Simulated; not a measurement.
# AlGaN2: Al on a N site, part 2 of 3

What does an Al on a N site cost in AlGaN2, and how do its neighbours move? It is set in a cell of 12 host atoms, in the charges 0, -1, -2.

DFT PBE, scalar-relativistic, plane waves, PAW.

## Step 6: Charge state -1

The start comes from the relaxed geometry of the nearest charge.

input.yaml

```yaml
crystal:
  lattice:
    - [0.0, 0.0, 5.1427755772]
    - [1.0e-10, 5.4944476051, 0.0]
    - [-4.7583312058, -2.7472238025, 0.0]
  atoms:
    - { symbol: Al, position: [0.9662238448, 0.7381751799, 0.3333333333], spin: 0.2 }
    - { symbol: Al, position: [0.9662238448, 0.3333333333, 0.7381751799], spin: 0.2 }
    - { symbol: Al, position: [0.9662238448, -0.0715085133, -0.0715085133], spin: 0.2 }
    - { symbol: Ga, position: [0.6385493408, 0.3333333333, 0.3333333333], spin: 0.2 }
    - { symbol: Ga, position: [0.473298241, 1.0, 0.6666666667] }
    - { symbol: Ga, position: [0.473298241, 0.6666666667, 1.0] }
    - { symbol: Al, position: [0.1632904182, 0.3333333333, 0.3333333333], spin: 0.2 }
    - { symbol: "N", position: [0.1076189155, 1.0, 0.6666666667] }
    - { symbol: "N", position: [0.1076189155, 0.6666666667, 1.0] }
    - { symbol: "N", position: [0.6156181412, 0.7025945497, 0.3333333333] }
    - { symbol: "N", position: [0.6156181412, 0.3333333333, 0.7025945497] }
    - { symbol: "N", position: [0.6156181412, -0.035927883, -0.035927883] }
  host:
    lattice:
      - [3.1722208039, 0.0, 0.0]
      - [-1.5861104019, 2.7472238026, 0.0]
      - [0.0, 0.0, 5.1427755772]
    atoms:
      - { symbol: Al, position: [0.0, 0.0, 0.9992953879] }
      - { symbol: Ga, position: [0.6666666667, 0.3333333333, 0.4972710442] }
      - { symbol: "N", position: [0.6666666667, 0.3333333333, 0.1116634289] }
      - { symbol: "N", position: [0.0, 0.0, 0.628170149] }
total_charge: -1
basis:
  ecutwfc: 420
  xc_grid: 2
kpoints:
  mp_grid: { grid: [2, 2, 2], shift: [0.0, 0.0, 0.0] }
hamiltonian:
  xc: pbe
scf:
  occupations: { method: gaussian, width: 0.01 }
output:
  forces: true
  stress: false
  eigenvalues: true
  populations: true
  charged_corrections:
    defect_position: [0.11166343, 0.33333333, 0.33333333]
    epsilon: [[9.311, 0.0, 0.0], [0.0, 9.311, 0.0], [0.0, 0.0, 10.5141]]
  write_density: true
  write_potential: true
  elf: true
  volumetric_format: npy
magnetization:
  spin_polarized: true
relax:
  adjacent_minimum: "off"
  f_tol: 0.025
  max_steps: 45
```

Launch:

```
$ dft run input.yaml --threads 4 --pin off --max-ram 10240MiB --backend cpu --events-out ev --progress --plain --runs-dir out
```

The log of the run, cut to the lines that bear on the results:

```text
Warning: RAYON_NUM_THREADS=4 ignored (pool sized by the plan → 4); use --threads N
[...]
Pseudopotentials: kind: paw
Pseudopotential: Al, paw, valence charge 3, recommended cutoff 420 eV (normal), Al.paw
Pseudopotential: Ga, paw, valence charge 13, recommended cutoff 420 eV (normal), Ga.paw
Pseudopotential: N, paw, valence charge 5, recommended cutoff 420 eV (normal), N.paw
Functional definition: PBE
[...]
Crystal: 12 atoms, lattice volume = 134.455 Å³
[...]
relax step   3: F+E_penalty+E_count = -15409.72387166 eV  Δ(F+E_penalty+E_count) = -2.017e-2 eV  max|allowed force component| = 1.396e-1 eV/Å  Δτ_max = 0.0211 Å  (5 SCF iters, dr2 threshold 5.40e-6 eV, accepted)
SCF iter   1: F=—  HF=-15409.725976 eV  |F-HF|=—  |Δ(HF+E_count)|=         —  Δρ=4.20e-4 (↑3.71e-4 ↓4.20e-4)  dr2=1.09e-3  dr2_m=1.73e-5  M=1.000 μB ∫|m|=1.020 μB  β_m=0.30  ethr=6.69e-6  ⟨swp⟩=3.0  Hψ=944  notcnv=0  defer=50
[...]
spin=Collinear: Resta preconditioning applied to the charge; magnetization (m = ρ↑ − ρ↓) channel mixes plain (no charge-response kernel on spin).
```

## Step 7: The output, continued: Al on a N site (c), charge -1, atoms relaxed at the host's cell

The log, continued:

```text
SCF iter   2: F=—  HF=-15409.725821 eV  |F-HF|=—  |Δ(HF+E_count)|=   1.55e-4  Δρ=2.59e-4 (↑2.48e-4 ↓2.59e-4)  dr2=4.17e-4  dr2_m=8.04e-6  M=1.000 μB ∫|m|=1.020 μB  β_m=0.52  ethr=1.41e-6  ⟨swp⟩=1.0  Hψ=472  notcnv=0  defer=50
SCF iter   3: F=—  HF=-15409.725729 eV  |F-HF|=—  |Δ(HF+E_count)|=   9.18e-5  Δρ=7.70e-5 (↑7.25e-5 ↓7.70e-5)  dr2=2.88e-5  dr2_m=6.53e-7  M=1.000 μB ∫|m|=1.020 μB  β_m=0.57  ethr=5.42e-7  ⟨swp⟩=2.4  Hψ=512  notcnv=0  defer=50
iter 4 did not close the SCF: its close was put off for a magnetic moment that had not settled (scf_convergence_deferred on its scf_iter line)
SCF iter   4: F=-15409.725726 eV  HF=-15409.725726 eV  |F-HF|=2.82e-7  |Δ(HF+E_count)|=   3.54e-6  Δρ=2.28e-5 (↑2.28e-5 ↓2.04e-5)  dr2=1.91e-6  dr2_m=3.06e-8  M=1.000 μB ∫|m|=1.020 μB  β_m=0.79  ethr=4.35e-9  ⟨swp⟩=12.2  Hψ=3007  notcnv=0
SCF iter   5: F=-15409.725726 eV  HF=-15409.725726 eV  |F-HF|=1.96e-7  |Δ(HF+E_count)|=   9.70e-9  Δρ=4.89e-6 (↑4.89e-6 ↓4.74e-6)  dr2=8.74e-8  dr2_m=1.00e-9  M=1.000 μB ∫|m|=1.020 μB  ethr=2.48e-9  ⟨swp⟩=6.8  Hψ=2500  notcnv=0
SCF 4 converged in 5 iterations: F = -15409.725726 eV  dr2 = 8.74e-8
relax step   4: F+E_penalty+E_count = -15409.72572567 eV  Δ(F+E_penalty+E_count) = -1.854e-3 eV  max|allowed force component| = 5.246e-2 eV/Å  Δτ_max = 0.0116 Å  (5 SCF iters, dr2 threshold 3.35e-6 eV, accepted)
SCF iter   1: F=—  HF=-15409.726039 eV  |F-HF|=—  |Δ(HF+E_count)|=         —  Δρ=2.56e-4 (↑2.00e-4 ↓2.56e-4)  dr2=1.76e-4  dr2_m=1.67e-5  M=1.000 μB ∫|m|=1.021 μB  β_m=0.30  ethr=4.57e-6  ⟨swp⟩=3.0  Hψ=936  notcnv=0  defer=52
preconditioner: auto → Resta (q_TF=auto, 2.486 Å⁻¹)  ε∞=4.5  [insulator: Δε(μ)=0.071 eV  Ē_g=15.126 eV  σ=0.010 eV  W_gap=1.00  n_scr=28 (ndim 8)  ℏωp=28.1 eV  f_vac=0.000  D(μ)=0.00/eV (n_scr^D=0)  ε∞_Penn≈4.5]
spin=Collinear: Resta preconditioning applied to the charge; magnetization (m = ρ↑ − ρ↓) channel mixes plain (no charge-response kernel on spin).
SCF iter   2: F=—  HF=-15409.726029 eV  |F-HF|=—  |Δ(HF+E_count)|=   9.77e-6  Δρ=1.67e-4 (↑1.34e-4 ↓1.67e-4)  dr2=6.29e-5  dr2_m=8.21e-6  M=1.000 μB ∫|m|=1.021 μB  β_m=0.51  ethr=2.29e-7  ⟨swp⟩=1.0  Hψ=472  notcnv=0  defer=52
SCF iter   3: F=—  HF=-15409.726026 eV  |F-HF|=—  |Δ(HF+E_count)|=   3.62e-6  Δρ=4.78e-5 (↑4.13e-5 ↓4.78e-5)  dr2=6.25e-6  dr2_m=5.46e-7  M=1.000 μB ∫|m|=1.021 μB  β_m=0.60  ethr=8.17e-8  ⟨swp⟩=2.2  Hψ=476  notcnv=0  defer=52
SCF iter   4: F=—  HF=-15409.726026 eV  |F-HF|=—  |Δ(HF+E_count)|=   8.25e-8  Δρ=8.36e-6 (↑8.36e-6 ↓7.95e-6)  dr2=3.00e-7  dr2_m=6.59e-9  M=1.000 μB ∫|m|=1.021 μB  β_m=0.73  ethr=8.11e-9  ⟨swp⟩=2.0  Hψ=484  notcnv=0  defer=52
iter 5 did not close the SCF: its close was put off for a magnetic moment that had not settled (scf_convergence_deferred on its scf_iter line)
SCF iter   5: F=-15409.726026 eV  HF=-15409.726026 eV  |F-HF|=6.00e-8  |Δ(HF+E_count)|=   3.21e-9  Δρ=3.49e-6 (↑3.33e-6 ↓3.49e-6)  dr2=5.09e-8  dr2_m=8.52e-10  M=1.000 μB ∫|m|=1.021 μB  β_m=0.66  ethr=1.30e-10  ⟨swp⟩=12.1  Hψ=2483  notcnv=0
SCF iter   6: F=-15409.726026 eV  HF=-15409.726026 eV  |F-HF|=5.46e-11  |Δ(HF+E_count)|=   1.93e-8  Δρ=8.26e-7 (↑7.72e-7 ↓8.26e-7)  dr2=2.12e-9  dr2_m=1.18e-10  M=1.000 μB ∫|m|=1.021 μB  ethr=6.61e-11  ⟨swp⟩=5.0  Hψ=2142  notcnv=0
SCF 5 converged in 6 iterations: F = -15409.726026 eV  dr2 = 2.12e-9
relax step   5: F+E_penalty+E_count = -15409.72602570 eV  Δ(F+E_penalty+E_count) = -3.000e-4 eV  max|allowed force component| = 1.422e-2 eV/Å  Δτ_max = 0.0064 Å  (6 SCF iters, accepted)
SCF converged after 6 iterations
Magnetization: 1.0000 μB (39.0000 up, 38.0000 down)
Absolute magnetization: 1.0214 μB (∫|ρ↑−ρ↓|, with the PAW one-centre terms)
Spin contamination: 0.0034 ħ² per cell (⟨S²⟩ above its minimum at these occupations)
Per-site moments (μB) at R_I (Å): [(0.017574097178242046, 0.7482141716240982), (0.017574097178241984, 0.7482141716240982), (0.017574097178242282, 0.7482141716240982), (-0.0001987393225481039, 0.8573054613212202), (0.0010435058597697581, 0.7764220004658395), (0.0010435058597699192, 0.7764220004658395), (0.1423220543371187, 0.9832746507290145), (0.06364385898124515, 0.7512898281797691), (0.0636438589812451, 0.7512898281797692), (0.02103717416933678, 0.7482141716240982), (0.02103717416933666, 0.7482141716240982), (0.021037174169336734, 0.7482141716240982)]
Free energy (F): -15409.726026 eV
Harris-Foulkes:  -15409.726026 eV  (|F-HF|=5.46e-11)
Internal energy: -15409.726026 eV  (E = F + TS)
E sigma→0 (E₀):  -15409.726026 eV
Fermi energy:    11.021970 eV
--- Per-component energies (eV) ---
  E_band       = 35.112973
  E_kinetic    = 1148.189037
  E_local      = -7742.777638  (includes V_loc(G=0)·N_el)
  E_nonlocal   = 1564.914874
  E_hartree    = 3565.507338
  E_xc         = -687.724830
  E_vxc        = -699.742477  (∫ρ·V_xc dr)
  E_paw        = -8488.753231  (= ΣΔE_a)
  E_vpaw       = -1366.483885  (= ΣTr[D̂ρ^β])
  E_aug_tail   = 0.000090  (compensation charges beyond the density's cutoff)
  E_ewald      = -4769.081665
  E_smearing   = -0.000000  (= −TS)
  E_closure    = -0.000000  (closes the sum)
  E_deformation_potential = -18.215362  (in the stress; not in F)
  Σ components = -15409.726026   (vs F -15409.726026, Δ=0.00e0)
--- Forces (eV/Å), atoms counted from 1 ---
  atom   1  Al    -0.00000000    -0.00103181    -0.00478356
  atom   2  Al     0.00089358     0.00051591    -0.00478356
  atom   3  Al    -0.00089358     0.00051591    -0.00478356
  atom   4  Ga     0.00000000    -0.00000000     0.00616971
  atom   5  Ga     0.00000000     0.00000000     0.00005559
  atom   6  Ga    -0.00000000     0.00000000     0.00005559
  atom   7  Al     0.00000000    -0.00000000    -0.00300775
  atom   8  N      0.00000000    -0.00000000     0.01421084
  atom   9  N      0.00000000     0.00000000     0.01421084
  atom  10  N      0.00000000     0.00652635    -0.00582604
  atom  11  N     -0.00565199    -0.00326318    -0.00582604
  atom  12  N      0.00565199    -0.00326318    -0.00582604
  max |Σ_I F_I| component: 1.34e-4 eV/Å
--- Charged-cell corrections in eV (Makov–Payne, q = -1.000 e, ε = [9.311, 9.311, 10.514]) ---
  F (periodic)     = -15409.726026  (uncorrected; the corrections below are reported, never added to it)
  E_corr1          = +0.414274  (monopole, q²α_M/2ε̄L, of the cell on which ε is isotropic)
  F Makov-Payne    = -15409.311752  (F + E_corr1; no measured alignment; for a localised charge, not one spread in a band: unchecked)
  no potential alignment in this run, which stands beside a crystal: run the host's input off dft write-host-input, and read the two finished runs by dft place-levels (neither reads a slab, a wire or a sheet, whose cell leaves a vacuum)
--- Band table (eV; the first three rows and the last of 8) ---
  k-point 0 ↑: bands = ["-7.2116", "-5.9667", "-5.9667", "-5.9440", "-5.8105", "-4.5900", "-4.5900", "-4.4519", "-4.4519", "-4.4110", "-4.4084", "-4.4084", "-4.3373", "-4.3373", "-4.3272", "-4.3272", "-3.7823", "-3.6969", "-2.7203", "-2.7203", "1.6196", "2.6976", "2.8118", "3.3992", "3.3992", "4.4873", "4.4873", "4.8136", "5.8182", "5.8182", "6.2209", "6.2209", "6.3874", "7.3320", "8.3651", "8.3651", "10.0639", "10.7503", "10.7503", "11.4977", "13.0621", "13.0621", "14.5214", "16.1598", "16.1598", "17.5665", "17.6244", "17.6244", "17.6753", "18.4934", "18.4934"]
  k-point 1 ↑: bands = ["-6.7273", "-6.4015", "-6.0092", "-5.8228", "-5.8203", "-4.5247", "-4.5092", "-4.4850", "-4.4643", "-4.4154", "-4.4077", "-4.3921", "-4.3691", "-4.3475", "-4.2830", "-4.2348", "-4.0956", "-3.4377", "-3.3210", "-2.9953", "1.6516", "2.5420", "3.1940", "3.3484", "4.0895", "4.4261", "4.7033", "5.1660", "5.4055", "6.0810", "6.1724", "6.8784", "6.9051", "7.5798", "7.7605", "7.9669", "9.7153", "10.0386", "10.8404", "12.1961", "13.6681", "14.5113", "14.5297", "15.3219", "15.3321", "16.0401", "16.4286", "17.0278", "17.4018", "17.7539", "18.1269"]
  k-point 2 ↑: bands = ["-6.6746", "-6.3607", "-5.9641", "-5.9641", "-5.6945", "-4.5919", "-4.5919", "-4.4542", "-4.4542", "-4.4123", "-4.4123", "-4.3972", "-4.3372", "-4.3372", "-4.3285", "-4.3285", "-4.2789", "-3.9013", "-2.6656", "-2.6656", "1.7737", "2.6924", "3.3661", "3.3661", "3.8716", "4.3785", "4.3785", "4.5386", "4.9639", "4.9639", "6.5009", "6.6240", "7.1490", "7.1490", "8.4320", "8.4320", "10.4834", "10.5681", "10.5681", "13.5619", "14.4850", "15.1972", "15.1972", "15.5272", "15.5272", "15.6052", "16.1745", "16.1745", "16.4976", "16.8482", "18.6621"]
  k-point 3 ↓: bands = ["-6.2645", "-6.1427", "-5.9965", "-5.9720", "-5.8231", "-4.5279", "-4.5082", "-4.4818", "-4.4656", "-4.4306", "-4.4193", "-4.3938", "-4.3515", "-4.3406", "-4.2812", "-4.1801", "-4.0700", "-3.9970", "-3.6091", "-2.9190", "1.8609", "2.4834", "3.0260", "3.5462", "3.8080", "4.6942", "6.0991", "6.1592", "6.2470", "6.3480", "6.4114", "6.5430", "6.8012", "6.8347", "7.4730", "7.4907", "10.6069", "10.8195", "11.0584", "13.1972", "13.7187", "13.8706", "14.4445", "14.6325", "15.3972", "16.2529", "17.0546", "17.1068", "17.4132", "17.4693", "17.9089"]
--- Relaxed structure (5 steps of the walk, 5 accepted, 0 SCFs on fresh bases) ---
  F+E_penalty+E_count = -15409.72602570 eV   max|allowed force component| = 1.422e-2 eV/Å
  atoms:
    - { symbol: Al, position: [0.9702775437718427, 0.7288774784019584, 0.3333333333333333] }
    - { symbol: Al, position: [0.9702775437718427, 0.3333333333333333, 0.7288774784019584] }
    - { symbol: Al, position: [0.9702775437718427, -0.062210811735291784, -0.06221081173529178] }
    - { symbol: Ga, position: [0.6349978007008052, 0.3333333333333333, 0.33333333333333337] }
    - { symbol: Ga, position: [0.47035397700833187, 1.0, 0.6666666666666667] }
    - { symbol: Ga, position: [0.47035397700833187, 0.6666666666666666, 1.0] }
    - { symbol: Al, position: [0.16067624837014793, 0.3333333333333333, 0.33333333333333337] }
    - { symbol: N, position: [0.10387115045108386, 1.0, 0.6666666666666667] }
    - { symbol: N, position: [0.10387115045108386, 0.6666666666666666, 1.0] }
    - { symbol: N, position: [0.6180810315648962, 0.7112593253975544, 0.33333333333333337] }
    - { symbol: N, position: [0.6180810315648962, 0.3333333333333333, 0.7112593253975544] }
    - { symbol: N, position: [0.6180810315648962, -0.04459265873088779, -0.044592658730887795] }
--- Löwdin populations: 12 sites ---
  site symbol       q [e]    m [muB]
     0     Al      2.1092     0.1068
     1     Al      2.1092     0.1068
     2     Al      2.1092     0.1068
     3     Ga     12.6305    -0.0208
     4     Ga     12.2690     0.0045
     5     Ga     12.2690     0.0045
     6     Al      3.4524     0.4221
     7      N      6.0217     0.0769
     8      N      6.0217     0.0769
     9      N      5.8741     0.0303
    10      N      5.8741     0.0303
    11      N      5.8741     0.0303
  spilling = 0.005012 (of n_electrons = 77.000000)
```

It took 16 s on 4 threads of Intel Xeon at 2.50GHz (Skylake/Cascade Lake), shared host; peak memory 0.51 GiB.

Step by step:

```csv
step,energy from step 1 (eV/cell),largest force component (eV/Å)
1,0.0000,0.7092
2,-0.0849,0.2940
3,-0.1050,0.1396
4,-0.1069,0.0525
5,-0.1072,0.0142
```

Step 1 is the start.

The largest move, 0.06 Å, is shared by several atoms, Al3 among them.

The cell's moment is 1.00 μB; within the atoms' spheres the largest parts sit on Al7 (0.14), N8 (0.06), N9 (0.06).

The maps below use the cell's axes, with the origin moved to put the defect at the centre.

Density in a lattice plane of the grid's cell (edges 5.14 and 5.49 Å, at 0.512 of the third edge), which holds Al and Ga and N.

Ten even steps from ' ' (0.05 e/Å³) to '@' (41.37 e/Å³):
```
                                            
                                            
                                            
                                            
                                            
                                            
                                            
..                                        ..
**::                                    ::++
@@--                                    --%%
--..                                    ..--
                                            
                                            
                                            
                                            
                                            
                                            
                                            
                                            
                                            
```
Columns run along the first of these edges and rows up along the second, over one cell in 22 and 20 even steps from the bottom left corner. Atoms in the plane (fractional): Al at (0.32, 0.91), Ga at (0.98, 0.51), Al at (0.51, 0.51), N at (0.96, 0.89).

ELF in the same plane.

Ten even steps from '0' (0.01) to '9' (0.91):
```
6899600000011000268875
2799600000011000268841
4898500001233100258863
8886411356776411136887
8754336899998642114688
4333357999998764322344
2222467888866677643222
0122456764201378853210
0012356530011169963200
2012356520132159963101
0012356531011169963210
1222456664212478863221
2222456676655677643222
1112345666666554322111
0011234454444322110000
0000122222211110000000
0011111111100000000000
3332211111100000012233
6766410011110000124666
8898610000111000247888
```
Columns run along the first of these edges and rows up along the second, over one cell in 22 and 20 even steps from the bottom left corner. Atoms in the plane (fractional): Al at (0.32, 0.91), Ga at (0.98, 0.51), Al at (0.51, 0.51), N at (0.96, 0.89).

Both are smooth fields of the valence electrons: close to the nuclei they are not physical.

Spin density (up less down) in a lattice plane of the grid's cell (edges 5.14 and 5.49 Å, at 0.512 of the third edge), which holds Al and Ga and N.

Values in e/Å³, 12 rows by 12 columns:
```
0.01 0.00 0.00 0.00 0.00 0.00 0.01 0.00 0.00 0.00 0.00 0.01
0.05 0.00 0.00 0.01 0.01 0.03 0.03 0.01 0.00 0.00 0.00 0.05
0.01 0.00 0.01 0.03 0.06 0.08 0.06 0.03 0.01 0.00 0.00 0.01
0.00 0.00 0.01 0.02 0.05 0.07 0.06 0.03 0.01 0.00 0.00 0.00
0.00 0.00 0.00 0.00 0.02 0.02 0.01 0.01 0.01 0.00 0.00 0.00
0.02 0.00 0.00 0.00 0.00 0.00 0.00 0.00 0.00 0.00 0.00 0.01
0.00 0.00 0.00 0.01 0.02 0.02 0.01 0.01 0.01 0.00 0.00 0.00
0.00 0.00 0.00 0.01 0.03 0.04 0.03 0.02 0.01 0.00 0.00 0.00
0.00 0.00 0.00 0.01 0.02 0.02 0.02 0.01 0.01 0.00 0.00 0.00
0.00 0.00 0.00 0.00 0.01 0.01 0.01 0.00 0.00 0.00 0.00 0.00
0.00 0.00 0.00 0.00 0.00 0.01 0.00 0.00 0.00 0.00 0.00 0.00
0.01 0.00 0.00 0.00 0.00 0.01 0.01 0.00 0.00 0.00 0.00 0.01
```
Columns run along the first of these edges and rows up along the second, over one cell in 12 and 12 even steps from the bottom left corner. Atoms in the plane (fractional): Al at (0.32, 0.91), Ga at (0.98, 0.51), Al at (0.51, 0.51), N at (0.96, 0.89).

The highest ELF values outside the cores: 0.94 on the Al–Al line, 1.2 Å from Al; 0.90 on the Al–Ga line, 1.0 Å from Al; 0.89 on the N–Al line, 0.6 Å from N.

## Step 8: The same system, input altered

input.yaml

```yaml
crystal:
  lattice:
    - [0.0, 0.0, 5.1427755772]
    - [1.0e-10, 5.4944476051, 0.0]
    - [-4.7583312058, -2.7472238025, 0.0]
  atoms:
    - { symbol: Al, position: [0.9702775438, 0.7288774784, 0.3333333333], spin: 0.2 }
    - { symbol: Al, position: [0.9702775438, 0.3333333333, 0.7288774784], spin: 0.2 }
    - { symbol: Al, position: [0.9702775438, -0.0622108117, -0.0622108117], spin: 0.2 }
    - { symbol: Ga, position: [0.6349978007, 0.3333333333, 0.3333333333], spin: 0.2 }
    - { symbol: Ga, position: [0.470353977, 1.0, 0.6666666667] }
    - { symbol: Ga, position: [0.470353977, 0.6666666667, 1.0] }
    - { symbol: Al, position: [0.1606762484, 0.3333333333, 0.3333333333], spin: 0.2 }
    - { symbol: "N", position: [0.1038711505, 1.0, 0.6666666667] }
    - { symbol: "N", position: [0.1038711505, 0.6666666667, 1.0] }
    - { symbol: "N", position: [0.6180810316, 0.7112593254, 0.3333333333] }
    - { symbol: "N", position: [0.6180810316, 0.3333333333, 0.7112593254] }
    - { symbol: "N", position: [0.6180810316, -0.0445926587, -0.0445926587] }
  host:
    lattice:
      - [3.1722208039, 0.0, 0.0]
      - [-1.5861104019, 2.7472238026, 0.0]
      - [0.0, 0.0, 5.1427755772]
    atoms:
      - { symbol: Al, position: [0.0, 0.0, 0.9992953879] }
      - { symbol: Ga, position: [0.6666666667, 0.3333333333, 0.4972710442] }
      - { symbol: "N", position: [0.6666666667, 0.3333333333, 0.1116634289] }
      - { symbol: "N", position: [0.0, 0.0, 0.628170149] }
total_charge: -1
basis:
  ecutwfc: 420
  xc_grid: 2
kpoints:
  mp_grid: { grid: [2, 2, 2], shift: [0.0, 0.0, 0.0] }
hamiltonian:
  xc: pbe
scf:
  occupations: { method: gaussian, width: 0.01 }
  mixing: { algorithm: anderson, beta: 0.005, ndim: 1 }
  max_iter: 100
output:
  forces: true
  eigenvalues: true
magnetization:
  spin_polarized: true
```

Launch:

```
$ dft run input.yaml --threads 4 --pin off --max-ram 10240MiB --backend cpu --events-out ev --progress --plain --runs-dir out
```

The log of the run, cut to the lines that bear on the results:

```text
Warning: RAYON_NUM_THREADS=4 ignored (pool sized by the plan → 4); use --threads N
[...]
[... 5 set-up lines as earlier in the session ...]
[...]
Crystal: 12 atoms, lattice volume = 134.455 Å³
[...]
  atom   1  Al    -0.00000000    -0.00103390    -0.00479341
  atom   2  Al     0.00089538     0.00051695    -0.00479341
  atom   3  Al    -0.00089538     0.00051695    -0.00479341
  atom   4  Ga     0.00000000    -0.00000000     0.00615201
  atom   5  Ga     0.00000000     0.00000000     0.00007721
  atom   6  Ga    -0.00000000    -0.00000000     0.00007721
  atom   7  Al     0.00000000    -0.00000000    -0.00301229
  atom   8  N     -0.00000000     0.00000000     0.01420648
[...]
--- Band table (eV; the first three rows and the last of 8) ---
[...]
```

It took 25 s on 4 threads of Intel Xeon at 2.50GHz (Skylake/Cascade Lake), shared host; peak memory 0.54 GiB.

## Step 9: Checking the result

The run converged and reported no error, with warnings (spin hold released, stability check not made). That alone doesn't make the input a sound one.

In the input, scf.mixing.algorithm is anderson; scf.mixing.beta is 0.005; scf.mixing.ndim is 1. What could go wrong: mixing too weak. The residual crept for many cycles and then fell at once, which so weak a step can't do by itself: the program changed its mixing. Several mixing settings were changed at once, so this run can't tell how much each is to blame.

The way back: delete scf.mixing.algorithm, scf.mixing.beta and scf.mixing.ndim (the default then holds).

| run | ending | energy change | gap (eV) | abs. moment (μB) | force (eV/Å) | cycles | time |
| --- | --- | --- | --- | --- | --- | --- | --- |
| step 6 | converged | 0 | 0.00 | 1.02 | 0.01 | - | 16 s |
| altered | converged | 0.0 meV/atom | 0.00 | 1.02 | 0.01 | 71 | 25 s |

The changed mixing doesn't alter the result here (within 0.5 meV/atom).

[end of part 2 of 3]
